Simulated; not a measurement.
**H3NS2Sn: a few dozen steps of dynamics**

Aim: follow H3NS2Sn for 50 steps with a Nosé-Hoover thermostat (1500 K) and see how far bonds stretch and how energy moves between motion and potential.

Computed with an electronic-structure code, Gaussian basis. Level: BLYP/def2-SVP with D3(BJ) dispersion.

### Step 1. The geometry

The geometry comes from an earlier relaxation with PBE0-D4 in a triple-zeta def2 set; it is a stationary point, not always the lowest conformer. Sn takes the def2 core potential; no spin-orbit term is included.

SMILES `[NH2][SnH]1[S][S]1`, 7 atoms, charge 0, spin multiplicity 1.

Atoms are counted from 1 here; the program's logs count them from 0.

Bond lengths: N1–Sn2 2.003 Å, N1–H5 1.012 Å, N1–H6 1.012 Å, Sn2–S3 2.358 Å, Sn2–S4 2.376 Å, Sn2–H7 1.690 Å, S3–S4 2.178 Å. Angles: Sn2–N1–H5 114.3°, Sn2–N1–H6 112.7°, H5–N1–H6 108.8°, N1–Sn2–S3 115.2°, N1–Sn2–S4 120.4°, N1–Sn2–H7 112.0°, S3–Sn2–S4 54.8°, S3–Sn2–H7 122.2°, S4–Sn2–H7 121.1°, Sn2–S3–S4 63.0°, Sn2–S4–S3 62.2°.

### Step 2. The run

Input file in.yaml:

```yaml
crystal:
  periodic: [false, false, false]
  atoms:
    - {symbol: N, position_ang: [-0.858945, 1.180397, 0.033223]}
    - {symbol: Sn, position_ang: [0.658780, -0.125863, 0.009562]}
    - {symbol: S, position_ang: [0.436948, -1.947328, 1.490239]}
    - {symbol: S, position_ang: [0.292321, -2.381578, -0.639346]}
    - {symbol: H, position_ang: [-0.847304, 1.845798, -0.729004]}
    - {symbol: H, position_ang: [-1.763738, 0.727185, 0.057854]}
    - {symbol: H, position_ang: [2.143137, 0.633389, -0.268328]}
basis:
  gaussian: {orbitals: def2-SVP}
hamiltonian: {xc: {name: BLYP}, dispersion: d3bj}
md: {timestep: 2 fs, n_steps: 50, ensemble: nvt_nose_hoover, temperature: 1500, initial_velocities: maxwell_boltzmann, seed: 330}
```

The run is started by

```console
$ dft run in.yaml --threads 2 --pin off --events-out ev --progress --plain --max-ram 4352MiB
```

Standard output, cut to the lines that bear on the results:

```text
Functional definition: BLYP
  name "BLYP"
  cite "Becke, Phys. Rev. A 38, 3098 (1988) doi:10.1103/PhysRevA.38.3098"
  cite "Lee, Yang & Parr, Phys. Rev. B 37, 785 (1988) doi:10.1103/PhysRevB.37.785"
[...]
1047 factors; their error is unknown
[...]
mean field -29030.78664065 eV, -1066.8617312700 hartree, gradient 2.2e-5 eV, S^2 0.000000; 0 other end points of the search recorded, 0 dependent functions left out
[...]
reference -29030.78696254 eV, -1066.8617430993 hartree; 32, 32 occupied and 59, 59 virtual orbitals, 1047 factors
md step     0: t =     0.00 fs  T =  1500.0 K  F+E_penalty+E_count = -29031.25523239 eV  E_kin = 0.969450 eV  conserved = -29030.28578240 eV  (30 SCF iters)
[...]
md step    12: t =    24.00 fs  T =   846.9 K  F+E_penalty+E_count = -29030.47163199 eV  E_kin = 0.547360 eV  conserved = -29029.92847127 eV  (34 SCF iters, 5 dispersion substeps)
[...]
md step    24: t =    48.00 fs  T =  1137.0 K  F+E_penalty+E_count = -29027.63125486 eV  E_kin = 0.734874 eV  conserved = -29026.93535823 eV  (34 SCF iters, 7 dispersion substeps)
[...]
WARN: at step 28 the energy moved +153184.4 meV off the work of the forces, which amounts to +84649.108 K. Such steps counted: 1; another is reported when that count doubles or it is the largest. The electronic state may have changed, which in a crystal more k-points or another [...]
md step    36: t =    72.00 fs  T = 51195.8 K  F+E_penalty+E_count = -29024.49649451 eV  E_kin = 33.087820 eV  conserved = -28887.95072121 eV  (190 SCF iters, 37 dispersion substeps)
[...]
md step    48: t =    96.00 fs  T = 10006.4 K  F+E_penalty+E_count = -29024.87329252 eV  E_kin = 6.467141 eV  conserved = -28887.96082743 eV  (79 SCF iters, 37 dispersion substeps)
[...]
md step    49: t =    98.00 fs  T =  9054.6 K  F+E_penalty+E_count = -29024.98945150 eV  E_kin = 5.851992 eV  conserved = -28887.97203819 eV  (77 SCF iters, 37 dispersion substeps)
[...]
md step    50: t =   100.00 fs  T =  8169.4 K  F+E_penalty+E_count = -29025.04392188 eV  E_kin = 5.279861 eV  conserved = -28887.96588789 eV  (158 SCF iters, 37 dispersion substeps)
Total energy: -29025.04443144 eV, -1066.6507089738 hartree
Atom 0 at     0.714567     2.171377     0.125710 Å, force    -1.508267    -1.110128     0.042977 eV/Å
Atom 1 at     0.713311    -0.001638     0.043677 Å, force     1.406402     2.215928    -0.160079 eV/Å
Atom 2 at     0.463656    -2.097959     1.451587 Å, force    -0.209761    -0.257256     0.520967 eV/Å
Atom 3 at     0.140795    -2.435370    -0.615650 Å, force    -0.287466    -0.020134    -0.274665 eV/Å
Atom 4 at    -0.249769     2.658493     0.220574 Å, force     0.965338    -0.678142    -0.077409 eV/Å
Atom 5 at   -27.014325   -21.261068    -5.842236 Å, force     0.000034     0.000031     0.000007 eV/Å
Atom 6 at     2.478890    -0.089483    -0.144986 Å, force    -0.366278    -0.150299    -0.051798 eV/Å
Dipole moment:     1.200283     1.123824     0.314324 e Å
```

Run time: 85 s. Hardware: 2 threads of Arm Neoverse V2, shared host.

### Step 3. The trajectory

Every 4 steps, with energies from the start:

```
time (fs)   T (K)  potential (meV)  conserved (meV)  N1–H6 (Å)
      0.0    1500              0.0             0.00      1.012
      8.0    1230            461.4           286.36      0.904
     16.0    1041            455.5           157.65      0.949
     24.0     847            783.6           357.31      1.176
     32.0     375           1429.0           692.11      1.313
     40.0    4359           1502.5          3324.61      1.359
     48.0    1137           3624.0          3350.42      1.842
     56.0  207169           6497.9        142645.64      3.943
     64.0   94925           6439.5        142314.48     15.096
     72.0   51196           6758.7        142335.06     22.733
     80.0   27991           6751.8        142326.33     28.337
     88.0   15916           6685.2        142317.98     32.432
     96.0   10006           6381.9        142324.96     35.521
```

Positions (Å) and forces (eV/Å) at 100.0 fs:

```xyz
7

N     0.715    2.171    0.126   -1.508   -1.110    0.043
Sn    0.713   -0.002    0.044    1.406    2.216   -0.160
S     0.464   -2.098    1.452   -0.210   -0.257    0.521
S     0.141   -2.435   -0.616   -0.287   -0.020   -0.275
H    -0.250    2.658    0.221    0.965   -0.678   -0.077
H   -27.014  -21.261   -5.842    0.000    0.000    0.000
H     2.479   -0.089   -0.145   -0.366   -0.150   -0.052
```

### Step 4. Outcome

| quantity | value |
| --- | --- |
| length | 50 steps of 2.0 fs |
| temperature, first and last frame | 1500, 8169 K |
| temperature, second half | mean 51536 K, from 2861 to 207169 K |
| swing of the potential | 12964 meV |
| largest change of the conserved energy | 142645.64 meV |
| range of N1–H6 | 0.588 to 36.791 Å |

In words: The temperature runs up to 207169 K and the conserved energy jumps: the integration has broken down, and the late frames are no physics. The conserved energy moves by 142645.64 meV, 1100.3 % of the potential's swing: the step is long for the fastest motion. N1–H6 swings most, by 36.20 Å; the bond is broken. A run of 100 fs gives no averages.
